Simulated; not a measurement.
**ScPt3: response to strain**

Aim: deform ScPt3 (equal xx and yy strain of +1 %) and compute stress, forces and field gradients with LAPW, PAW and all-electron datasets made for the crystal.

Method: DFT PBEsol, scalar-relativistic.

### 1 The system as given

Symmetry: Pm-3m, No. 221, cubic system. The conventional cell has a = 3.954 Å, b = 3.954 Å, c = 3.954 Å, α = 90.00°, β = 90.00°, γ = 90.00°. Sc (site symmetry m-3m) has 12 Pt at 2.80 Å in its first shell of neighbours. Pt (site symmetry 4/mmm) is surrounded by 4 Sc at 2.80 Å and 8 Pt at 2.80 Å.

Structure file:

```cif
data_structure
_symmetry_space_group_name_H-M 'Pm-3m'
_symmetry_Int_Tables_number 221
_cell_length_a 3.9540
_cell_length_b 3.9540
_cell_length_c 3.9540
_cell_angle_alpha 90.000
_cell_angle_beta 90.000
_cell_angle_gamma 90.000
_cell_volume 61.82
loop_
_atom_site_label
_atom_site_type_symbol
_atom_site_symmetry_multiplicity
_atom_site_Wyckoff_symbol
_atom_site_fract_x
_atom_site_fract_y
_atom_site_fract_z
_atom_site_occupancy
Sc1 Sc 1 a 0.00000 0.00000 0.00000 1
Pt1 Pt 3 c 0.00000 0.50000 0.50000 1
```

The file gives the conventional cell by its symmetry; the runs use the cell typed in the input.

Atoms are numbered in the order of the input: Sc1, Pt2, Pt3, Pt4.

### 2 After the deformation

Space group Pm-3m before, P4/mmm after.

### 3 LAPW, all electrons

File input.yaml:

```yaml
crystal:
  lattice:
    - [3.99354, 0.0, 0.0]
    - [0.0, 3.99354, 0.0]
    - [0.0, 0.0, 3.954]
  atoms:
    - { symbol: Sc, position: [0.0, 0.0, 0.0] }
    - { symbol: Pt, position: [0.0, 0.5, 0.5] }
    - { symbol: Pt, position: [0.5, 0.0, 0.5] }
    - { symbol: Pt, position: [0.5, 0.5, 0.0] }
kpoints:
  mp_grid: { grid: [9, 9, 9] }
  band_path:
    path:
      - [0.0, 0.0, 0.0]
      - [0.0, 0.5, 0.0]
      - [0.5, 0.5, 0.0]
      - [0.0, 0.0, 0.0]
      - [0.0, 0.0, 0.5]
      - [0.0, 0.5, 0.5]
      - [0.5, 0.5, 0.5]
      - [0.0, 0.0, 0.5]
      - [0.0, 0.5, 0.0]
    npoints: 5
scf:
  occupations: { method: fermi_dirac, width: 0.03 }
hamiltonian:
  xc: pbesol
  pseudopotentials: { kind: all_electron, lapw: { basis_error: 0.0005 } }
output:
  forces: true
  stress: true
  eigenvalues: true
```

On the command line:

```
$ dft run input.yaml --threads 1 --pin off --max-ram 4096MiB --backend cpu --events-out ev --progress --plain --runs-dir out
```

The program printed:

```text
LAPW: plane waves up to 8.596 Å⁻¹, error target 5.0e-4 eV per atom; small_component_spin mean_spin; Sc in spheres of 1.405 Å, 11 of its electrons in bands, Dirac shells []; Pt in spheres of 1.405 Å, 42 of its electrons in bands, Dirac shells []
Engine: dft
Pseudopotentials: kind: all_electron
Pseudopotential: Sc, LAPW, valence charge 11, Koelling and Harmon's equation, gaussian nucleus
Pseudopotential: Pt, LAPW, valence charge 42, Koelling and Harmon's equation, gaussian nucleus
Functional definition: PBEsol
  exchange = pbesol_x
  correlation = pbesol_c
Crystal: 4 atoms, lattice volume = 63.060 Å³
Basis set: ecut = 281.52579065470377 eV, 691 PW (Γ), exchange–correlation at level 2
Bands: 83, of which v1, the nominal top of the filled ones, is band 69 counted from 1 (68 counted from 0)
Symmetry: 16 space group operations
Space group: P4/mmm (ITA 123), of the structure as read, at distance tolerance 4.0e-5 Å
k-points: 75 of 729
Non-local potential: Sc, projectors of the file, none
Non-local potential: Pt, projectors of the file, none
Initial density: superposition of atomic densities (chi_scale 0.1, normalization cell, long waves kept (reshape's long-wave potential 0.00 eV rms))
Initial wavefunctions: plane waves of lowest kinetic energy (no species holds an atomic orbital)
Functional: x = pbesol(κ = 0.804, μ = 0.12345679012345678), c = pbesol(β = 0.046)
iter 1 solved again at ethr=2.52e-3 eV; its pass at ethr=1.00e-1 eV (dr2=3.45e0 eV) is discarded
SCF iter   1: F=—  HF=-1523232.471778 eV  |F-HF|=—  |Δ(HF+E_count)|=         —  Δρ=5.35e-2  dr2=3.45e0  ethr=2.52e-3  ⟨swp⟩=2.0  Hψ=38629  notcnv=0
preconditioner: auto → Kerker (q_TF=auto, 3.105 Å⁻¹)  [metal: Δε(μ)=0.029 eV  Ē_g=14.005 eV  σ=0.030 eV  W_gap=0.23  n_scr=26 (ndim 8)  ℏωp=29.2 eV  f_vac=0.000  D(μ)=2.11/eV (n_scr^D=18)]
SCF iter   2: F=—  HF=-1523231.184762 eV  |F-HF|=—  |Δ(HF+E_count)|=    1.29e0  Δρ=2.98e-2  dr2=1.13e0  ethr=2.52e-3  ⟨swp⟩=2.8  Hψ=18355  notcnv=0
iter 3 solved again at ethr=5.36e-5 eV; its pass at ethr=8.26e-4 eV (dr2=7.35e-2 eV) is discarded
SCF iter   3: F=—  HF=-1523229.872625 eV  |F-HF|=—  |Δ(HF+E_count)|=    1.31e0  Δρ=1.05e-2  dr2=7.35e-2  ethr=5.36e-5  ⟨swp⟩=2.0  Hψ=32256  notcnv=0
SCF iter   4: F=—  HF=-1523229.834415 eV  |F-HF|=—  |Δ(HF+E_count)|=         —  Δρ=4.58e-3  dr2=3.38e-2  ethr=5.36e-5  ⟨swp⟩=2.0  Hψ=19330  notcnv=0
the basis was enlarged: its passes take 2.0 MiB over the memory plan, 1 of 1 planned eigensolver slots
SCF iter   5: F=—  HF=-1523229.820282 eV  |F-HF|=—  |Δ(HF+E_count)|=   1.41e-2  Δρ=3.79e-3  dr2=1.89e-2  ethr=2.47e-5  ⟨swp⟩=2.0  Hψ=17251  notcnv=0
SCF iter   6: F=—  HF=-1523229.821277 eV  |F-HF|=—  |Δ(HF+E_count)|=   9.95e-4  Δρ=2.96e-3  dr2=1.08e-2  ethr=1.38e-5  ⟨swp⟩=2.0  Hψ=18136  notcnv=0
SCF iter   7: F=—  HF=-1523229.816935 eV  |F-HF|=—  |Δ(HF+E_count)|=   4.34e-3  Δρ=1.11e-3  dr2=1.25e-3  ethr=7.91e-6  ⟨swp⟩=2.0  Hψ=17407  notcnv=0
SCF iter   8: F=—  HF=-1523229.816631 eV  |F-HF|=—  |Δ(HF+E_count)|=   3.04e-4  Δρ=6.42e-4  dr2=5.29e-4  ethr=9.15e-7  ⟨swp⟩=2.0  Hψ=18283  notcnv=0
SCF iter   9: F=—  HF=-1523229.816359 eV  |F-HF|=—  |Δ(HF+E_count)|=   2.72e-4  Δρ=2.79e-4  dr2=9.07e-5  ethr=3.86e-7  ⟨swp⟩=2.0  Hψ=18279  notcnv=0
SCF iter  10: F=—  HF=-1523229.816328 eV  |F-HF|=—  |Δ(HF+E_count)|=   3.13e-5  Δρ=4.28e-5  dr2=1.22e-6  ethr=6.62e-8  ⟨swp⟩=2.0  Hψ=18279  notcnv=0
SCF iter  11: F=—  HF=-1523229.816328 eV  |F-HF|=—  |Δ(HF+E_count)|=   8.71e-8  Δρ=2.68e-5  dr2=9.64e-7  ethr=8.90e-10  ⟨swp⟩=2.0  Hψ=18279  notcnv=0
SCF iter  12: F=—  HF=-1523229.816327 eV  |F-HF|=—  |Δ(HF+E_count)|=   1.84e-7  Δρ=1.09e-5  dr2=1.49e-7  ethr=7.04e-10  ⟨swp⟩=2.0  Hψ=18279  notcnv=0
SCF iter  13: F=-1523229.816327 eV  HF=-1523229.816327 eV  |F-HF|=5.38e-8  |Δ(HF+E_count)|=   9.08e-9  Δρ=4.08e-6  dr2=2.66e-8  ethr=1.09e-10  ⟨swp⟩=2.0  Hψ=18279  notcnv=0
SCF 1 converged in 13 iterations: F = -1523229.816327 eV  dr2 = 2.66e-8
NSCF: frozen V_eff on 41 k-points
SCF converged after 13 iterations
Free energy (F): -1523229.816327 eV
Harris-Foulkes:  -1523229.816327 eV  (|F-HF|=5.38e-8)
Internal energy: -1523229.808558 eV  (E = F + TS)
E sigma→0 (E₀):  -1523229.812443 eV
Entropy (-TS):   -0.007769 eV (-1.942 meV/atom)
Fermi energy:    24.262769 eV
--- Per-component energies (eV) ---
  E_band       = -10481.218081
  E_kinetic    = 1726983.112389
  E_xc         = -29700.777034
  E_electrostatic = -3220512.143914  (all electrons and nuclei)
  E_smearing   = -0.007769  (= −TS)
  E_closure    = 0.000000  (closes the sum)
  E_atoms      = -1523199.752217  (free atoms, spherical and without spin; not in F)
  Σ components = -1523229.816327   (vs F -1523229.816327, Δ=0.00e0)
  Basis errors (estimates in eV, not in F): energy 9.6e-5 per atom: plane waves 7.4e-5 (3.8e-5 summed), levels above the bands 8.3e-183, relativity 4.0e-9, radial functions 2.1e-5, core shells 3.5e-7; eigenvalues (radial functions only) 8.3e-7; not estimated: angular momenta, meshes, grids; target (lapw.basis_error) 5.0e-4; muffin-tin radii Sc 1.405 Å, Pt 1.405 Å
--- Forces (eV/Å), atoms counted from 1 ---
  atom   1  Sc    -0.00000000    -0.00000000     0.00000000
  atom   2  Pt     0.00000000     0.00000000     0.00000000
  atom   3  Pt     0.00000000     0.00000000     0.00000000
  atom   4  Pt     0.00000000     0.00000000     0.00000000
  max |Σ_I F_I| component: 1.22e-29 eV/Å
--- Stress (GPa, compression-positive) ---
       -5.022615       0.000000       0.000000
        0.000000      -5.022615       0.000000
        0.000000       0.000000      -3.554572
  P = ⅓ Tr σ = -4.5333 GPa (-45.333 kbar)
--- Band table (eV; the first three rows and the last of 75) ---
  k-point 0: bands = ["-278.6764", "-278.6764", "-278.6746", "-278.6746", "-278.6664", "-278.6664", "-278.6658", "-278.6658", "-278.6556", "-278.6521", "-278.6521", "-278.6407", "-278.6169", "-278.6169", "-278.6062", "-74.0701", "-74.0466", "-74.0382", "-42.6353", "-42.6353", "-42.6266", "-42.6266", "-42.6255", "-42.6163", "-42.6007", "-42.6007", "-42.6005", "-42.5999", "-42.5945", "-42.5941", "-42.5924", "-42.5924", "-42.5903", "-42.5903", "-42.5827", "-42.5827", "-42.5755", "-42.5755", "-42.5650", "-28.3801", "-28.3801", "-28.3775", "-28.2043", "-28.1986", "-28.1986", "-28.1086", "-28.1086", "-28.1044", "-24.5249", "-3.2684", "-3.2684", "-3.2682", "15.2305", "18.0454", "18.3171", "18.3363", "18.5883", "18.5902", "18.5902", "21.5341", "21.5341", "21.6171", "23.1932", "23.2976", "24.2633", "24.6805", "24.7606", "24.7606", "26.5749", "26.5749", "26.7647", "27.5473", "27.6014", "28.6249", "28.6756", "28.6756", "33.1316", "33.2437", "35.3452", "35.3452", "35.4892", "36.5907", "36.5907"]
  k-point 1: bands = ["-278.6764", "-278.6764", "-278.6746", "-278.6746", "-278.6664", "-278.6664", "-278.6658", "-278.6658", "-278.6556", "-278.6521", "-278.6521", "-278.6407", "-278.6169", "-278.6169", "-278.6062", "-74.0695", "-74.0466", "-74.0389", "-42.6353", "-42.6353", "-42.6266", "-42.6266", "-42.6255", "-42.6163", "-42.6007", "-42.6007", "-42.6005", "-42.5999", "-42.5945", "-42.5941", "-42.5924", "-42.5924", "-42.5903", "-42.5903", "-42.5827", "-42.5827", "-42.5755", "-42.5755", "-42.5650", "-28.3754", "-28.3754", "-28.3699", "-28.2047", "-28.1994", "-28.1994", "-28.1134", "-28.1126", "-28.1126", "-24.5237", "-3.2753", "-3.2694", "-3.2694", "15.3904", "18.1441", "18.3969", "18.4495", "18.6433", "18.6850", "18.6850", "21.5272", "21.5735", "21.5735", "23.1701", "23.2077", "24.1305", "24.1771", "24.1771", "24.6810", "25.8162", "26.7997", "26.7997", "27.4814", "27.7703", "28.6116", "28.9210", "28.9210", "32.6525", "33.7887", "35.4686", "35.4686", "35.7374", "36.5100", "36.7269"]
  k-point 2: bands = ["-278.6764", "-278.6764", "-278.6746", "-278.6746", "-278.6664", "-278.6664", "-278.6658", "-278.6658", "-278.6556", "-278.6521", "-278.6521", "-278.6407", "-278.6169", "-278.6169", "-278.6062", "-74.0678", "-74.0466", "-74.0406", "-42.6353", "-42.6353", "-42.6266", "-42.6265", "-42.6255", "-42.6164", "-42.6007", "-42.6007", "-42.6005", "-42.5999", "-42.5945", "-42.5942", "-42.5924", "-42.5924", "-42.5903", "-42.5903", "-42.5827", "-42.5827", "-42.5755", "-42.5755", "-42.5650", "-28.3626", "-28.3626", "-28.3481", "-28.2055", "-28.2022", "-28.2022", "-28.1390", "-28.1228", "-28.1228", "-24.5208", "-3.2932", "-3.2722", "-3.2722", "15.8526", "18.4091", "18.5554", "18.7984", "18.8283", "18.9661", "18.9661", "21.2850", "21.6563", "21.6563", "22.8117", "23.1831", "23.1831", "23.2273", "23.7538", "24.2160", "24.6820", "26.6825", "26.6825", "27.3040", "27.6581", "28.5800", "29.8353", "29.8353", "31.8324", "34.3767", "35.3386", "35.3386", "36.0446", "36.4392", "37.4877"]
  k-point 74: bands = ["-278.6764", "-278.6764", "-278.6746", "-278.6746", "-278.6664", "-278.6664", "-278.6658", "-278.6658", "-278.6556", "-278.6521", "-278.6521", "-278.6407", "-278.6169", "-278.6169", "-278.6062", "-74.0553", "-74.0547", "-74.0447", "-42.6362", "-42.6346", "-42.6263", "-42.6260", "-42.6260", "-42.6164", "-42.6012", "-42.6003", "-42.6003", "-42.6002", "-42.5945", "-42.5945", "-42.5933", "-42.5915", "-42.5902", "-42.5902", "-42.5826", "-42.5826", "-42.5760", "-42.5750", "-42.5650", "-28.4704", "-28.3364", "-28.3354", "-28.3349", "-28.1455", "-28.1303", "-28.1168", "-28.1053", "-28.1051", "-24.5197", "-3.2959", "-3.2925", "-3.2915", "17.8368", "17.9385", "17.9409", "18.5840", "20.5595", "20.6133", "20.7093", "21.3788", "21.5459", "21.5827", "22.0842", "22.1821", "23.4286", "23.6017", "23.6193", "24.3110", "24.4460", "25.2014", "25.2041", "26.8177", "26.8560", "27.2889", "28.2177", "28.2513", "31.1277", "31.1643", "31.4806", "34.6640", "38.6621", "38.7042", "38.7078"]
```

It took 4.1 min on 1 thread of Arm Neoverse V1, shared host; peak memory 1.1 GiB.

Read from it: pressure -4.53 GPa; no gap.

### 4 Frozen-core PAW

File input.yaml:

```yaml
crystal:
  lattice:
    - [3.99354, 0.0, 0.0]
    - [0.0, 3.99354, 0.0]
    - [0.0, 0.0, 3.954]
  atoms:
    - { symbol: Sc, position: [0.0, 0.0, 0.0] }
    - { symbol: Pt, position: [0.0, 0.5, 0.5] }
    - { symbol: Pt, position: [0.5, 0.0, 0.5] }
    - { symbol: Pt, position: [0.5, 0.5, 0.0] }
kpoints:
  mp_grid: { grid: [9, 9, 9] }
scf:
  occupations: { method: fermi_dirac, width: 0.03 }
hamiltonian:
  xc: pbesol
  pseudopotentials: { kind: paw }
output:
  forces: true
  stress: true
  eigenvalues: true
  efg: { contact_densities: true }
```

On the command line:

```
$ dft run input.yaml --threads 1 --pin off --max-ram 4096MiB --backend cpu --events-out ev --progress --plain --runs-dir out
```

The program printed:

```text
Pt: output.efg is read without spin–orbit coupling, which moves field gradients at and beside such atoms by some per cent and up to a factor of two; PAW files take it under magnetization.noncollinear and magnetization.spin_orbit
Engine: dft
Pseudopotentials: kind: paw
Pseudopotential: Sc, paw, valence charge 11, recommended cutoff 420 eV (normal)
Pseudopotential: Pt, paw, valence charge 18, recommended cutoff 420 eV (normal)
Functional definition: PBEsol
  exchange = pbesol_x
  correlation = pbesol_c
Crystal: 4 atoms, lattice volume = 63.060 Å³
Basis set: ecut = 420 eV, 1229 PW (Γ), exchange–correlation on 54×54×54 points (8 copies of the dense FFT grid, shifted against one another)
Bands: 39, of which v1, the nominal top of the filled ones, is band 33 counted from 1 (32 counted from 0)
Symmetry: 16 space group operations
Space group: P4/mmm (ITA 123), of the structure as read, at distance tolerance 4.0e-5 Å
k-points: 75 of 729
Non-local potential: Sc, projectors of the file, l = 0: 3, l = 1: 2, l = 2: 3, l = 3: 1
Non-local potential: Pt, projectors of the file, l = 0: 3, l = 1: 2, l = 2: 2, l = 3: 1
PAW form: soft (Blöchl's): semilocal exchange-correlation on the pseudo side does not see the compensation charge
PAW frozen core: Sc, regenerated for the run's functional, and the local potential with it (the file was generated under x = pbe(κ = 0.804, μ = 0.2195149727645171), c = pbe(β = 0.06672455060314922))
PAW frozen core: Pt, regenerated for the run's functional, and the local potential with it (the file was generated under x = pbe(κ = 0.804, μ = 0.2195149727645171), c = pbe(β = 0.06672455060314922))
PAW one-centre angular grid: Sc, 590 points (default); XC on 64 Gauss nodes
PAW one-centre angular grid: Pt, 590 points (default); XC on 64 Gauss nodes
Initial density: superposition of atomic densities (neutral atoms: chi_scale 0, normalization atom), corrected by the library's trained network
Initial wavefunctions: pseudopotential atomic-orbital guess
Functional: x = pbesol(κ = 0.804, μ = 0.12345679012345678), c = pbesol(β = 0.046)
SCF iter   1: F=—  HF=-39267.081848 eV  |F-HF|=—  |Δ(HF+E_count)|=         —  Δρ=7.75e-3  dr2=5.12e-2  ethr=1.77e-3  ⟨swp⟩=5.7  Hψ=9244  notcnv=0
preconditioner: auto → Kerker (q_TF=auto, 2.742 Å⁻¹)  [metal: Δε(μ)=0.010 eV  Ē_g=9.925 eV  σ=0.030 eV  W_gap=0.08  n_scr=26 (ndim 8)  ℏωp=29.2 eV  f_vac=0.000  D(μ)=2.71/eV (n_scr^D=26)]
SCF iter   2: F=—  HF=-39267.076155 eV  |F-HF|=—  |Δ(HF+E_count)|=   5.69e-3  Δρ=3.83e-3  dr2=1.41e-2  ethr=7.88e-5  ⟨swp⟩=2.4  Hψ=4585  notcnv=0  defer=92
SCF iter   3: F=—  HF=-39267.073634 eV  |F-HF|=—  |Δ(HF+E_count)|=   2.52e-3  Δρ=7.72e-4  dr2=7.81e-4  ethr=2.17e-5  ⟨swp⟩=2.0  Hψ=4321  notcnv=0  defer=92
SCF iter   4: F=—  HF=-39267.073469 eV  |F-HF|=—  |Δ(HF+E_count)|=   1.65e-4  Δρ=1.62e-4  dr2=3.62e-5  ethr=1.20e-6  ⟨swp⟩=2.1  Hψ=3923  notcnv=0  defer=92
SCF iter   5: F=—  HF=-39267.073439 eV  |F-HF|=—  |Δ(HF+E_count)|=   2.95e-5  Δρ=3.81e-5  dr2=8.47e-7  ethr=5.57e-8  ⟨swp⟩=2.0  Hψ=4004  notcnv=0  defer=92
SCF iter   6: F=-39267.073439 eV  HF=-39267.073439 eV  |F-HF|=4.21e-8  |Δ(HF+E_count)|=   1.54e-7  Δρ=9.62e-6  dr2=6.95e-8  ethr=1.54e-10  ⟨swp⟩=7.1  Hψ=10900  notcnv=0
SCF 1 converged in 6 iterations: F = -39267.073439 eV  dr2 = 6.95e-8
SCF converged after 6 iterations
Free energy (F): -39267.073439 eV
Harris-Foulkes:  -39267.073439 eV  (|F-HF|=4.21e-8)
Internal energy: -39267.065678 eV  (E = F + TS)
E sigma→0 (E₀):  -39267.069559 eV
Entropy (-TS):   -0.007761 eV (-1.940 meV/atom)
Fermi energy:    20.201398 eV
--- Per-component energies (eV) ---
  E_band       = -596.507178
  E_kinetic    = 2178.191917
  E_local      = -5479.884270  (includes V_loc(G=0)·N_el)
  E_nonlocal   = 688.460816
  E_hartree    = 2022.815292
  E_xc         = -887.666198
  E_vxc        = -1040.150373  (∫ρ·V_xc dr)
  E_paw        = -28880.246139  (= ΣΔE_a)
  E_vpaw       = -988.737549  (= ΣTr[D̂ρ^β])
  E_aug_tail   = 0.000569  (compensation charges beyond the density's cutoff)
  E_ewald      = -8909.727635
  E_core_change = 0.989969  (= ΣΔE_core)
  E_smearing   = -0.007761  (= −TS)
  E_closure    = 0.000000  (closes the sum)
  Σ components = -39267.073439   (vs F -39267.073439, Δ=0.00e0)
--- Forces (eV/Å), atoms counted from 1 ---
  atom   1  Sc     0.00000000     0.00000000     0.00000000
  atom   2  Pt     0.00000000     0.00000000     0.00000000
  atom   3  Pt     0.00000000    -0.00000000     0.00000000
  atom   4  Pt     0.00000000    -0.00000000     0.00000000
  max |Σ_I F_I| component: 1.23e-28 eV/Å
--- Stress (GPa, compression-positive) ---
       -5.015889       0.000000       0.000000
        0.000000      -5.015889       0.000000
        0.000000       0.000000      -3.552025
  P = ⅓ Tr σ = -4.5279 GPa (-45.279 kbar)
--- PAW observables at the nuclei: V_zz in 10²¹ V/m², potentials from the cell's mean, atoms counted from 1 ---
  atom   1  Sc V_zz =    -0.011266   η = 0.0000   by run symmetry: allowed
            electrostatic potential = -2383.495504 V   contact ρ = 48430.962648 e/Å³
  atom   2  Pt V_zz =    -4.739400   η = 0.2058   by run symmetry: allowed
            electrostatic potential = -16124.819855 V   contact ρ = 12069397.323226 e/Å³
  atom   3  Pt V_zz =    -4.739400   η = 0.2058   by run symmetry: allowed
            electrostatic potential = -16124.819855 V   contact ρ = 12069397.323226 e/Å³
  atom   4  Pt V_zz =    -4.326272   η = 0.0000   by run symmetry: allowed
            electrostatic potential = -16124.830012 V   contact ρ = 12069395.757829 e/Å³
--- Band table (eV; the first three rows and the last of 75) ---
  k-point 0: bands = ["-78.1388", "-78.1152", "-78.1070", "-32.4487", "-32.4487", "-32.4461", "-32.2734", "-32.2677", "-32.2677", "-32.1775", "-32.1775", "-32.1733", "-28.5824", "-7.3286", "-7.3286", "-7.3284", "11.1724", "13.9867", "14.2579", "14.2771", "14.5286", "14.5305", "14.5305", "17.4727", "17.4727", "17.5556", "19.1322", "19.2366", "20.2013", "20.6185", "20.6985", "20.6985", "22.5174", "22.5174", "22.7072", "23.4870", "23.5411", "24.5652", "24.6159"]
  k-point 1: bands = ["-78.1382", "-78.1152", "-78.1076", "-32.4440", "-32.4440", "-32.4386", "-32.2738", "-32.2686", "-32.2686", "-32.1823", "-32.1814", "-32.1814", "-28.5813", "-7.3355", "-7.3296", "-7.3296", "11.3323", "14.0854", "14.3377", "14.3903", "14.5836", "14.6252", "14.6252", "17.4660", "17.5121", "17.5121", "19.1092", "19.1468", "20.0686", "20.1159", "20.1159", "20.6189", "21.7581", "22.7409", "22.7409", "23.4212", "23.7106", "24.5519", "24.8619"]
  k-point 2: bands = ["-78.1364", "-78.1152", "-78.1093", "-32.4312", "-32.4312", "-32.4168", "-32.2746", "-32.2713", "-32.2713", "-32.2078", "-32.1916", "-32.1916", "-28.5784", "-7.3534", "-7.3324", "-7.3324", "11.7945", "14.3503", "14.4960", "14.7388", "14.7691", "14.9063", "14.9063", "17.2243", "17.5951", "17.5951", "18.7511", "19.1225", "19.1225", "19.1666", "19.6923", "20.1577", "20.6200", "22.6231", "22.6231", "23.2439", "23.5989", "24.5204", "25.7766"]
  k-point 74: bands = ["-78.1239", "-78.1234", "-78.1135", "-32.5386", "-32.4054", "-32.4044", "-32.4038", "-32.2140", "-32.1988", "-32.1859", "-32.1745", "-32.1743", "-28.5772", "-7.3561", "-7.3527", "-7.3517", "13.7783", "13.8799", "13.8823", "14.5240", "16.4981", "16.5518", "16.6478", "17.3186", "17.4855", "17.5223", "18.0228", "18.1207", "19.3711", "19.5407", "19.5583", "20.2488", "20.3867", "21.1408", "21.1435", "22.7571", "22.7954", "23.2290", "24.1577"]
```

Wall time 12 s (1 thread of Arm Neoverse V1, shared host); peak memory 0.48 GiB.

Result: pressure -4.53 GPa; no gap; Vzz Sc1 -0.01 (η = 0.00), Pt2 -4.74 (η = 0.21), Pt4 -4.33 (η = 0.00) (10²¹ V/m²).

[end of part 1 of 2]
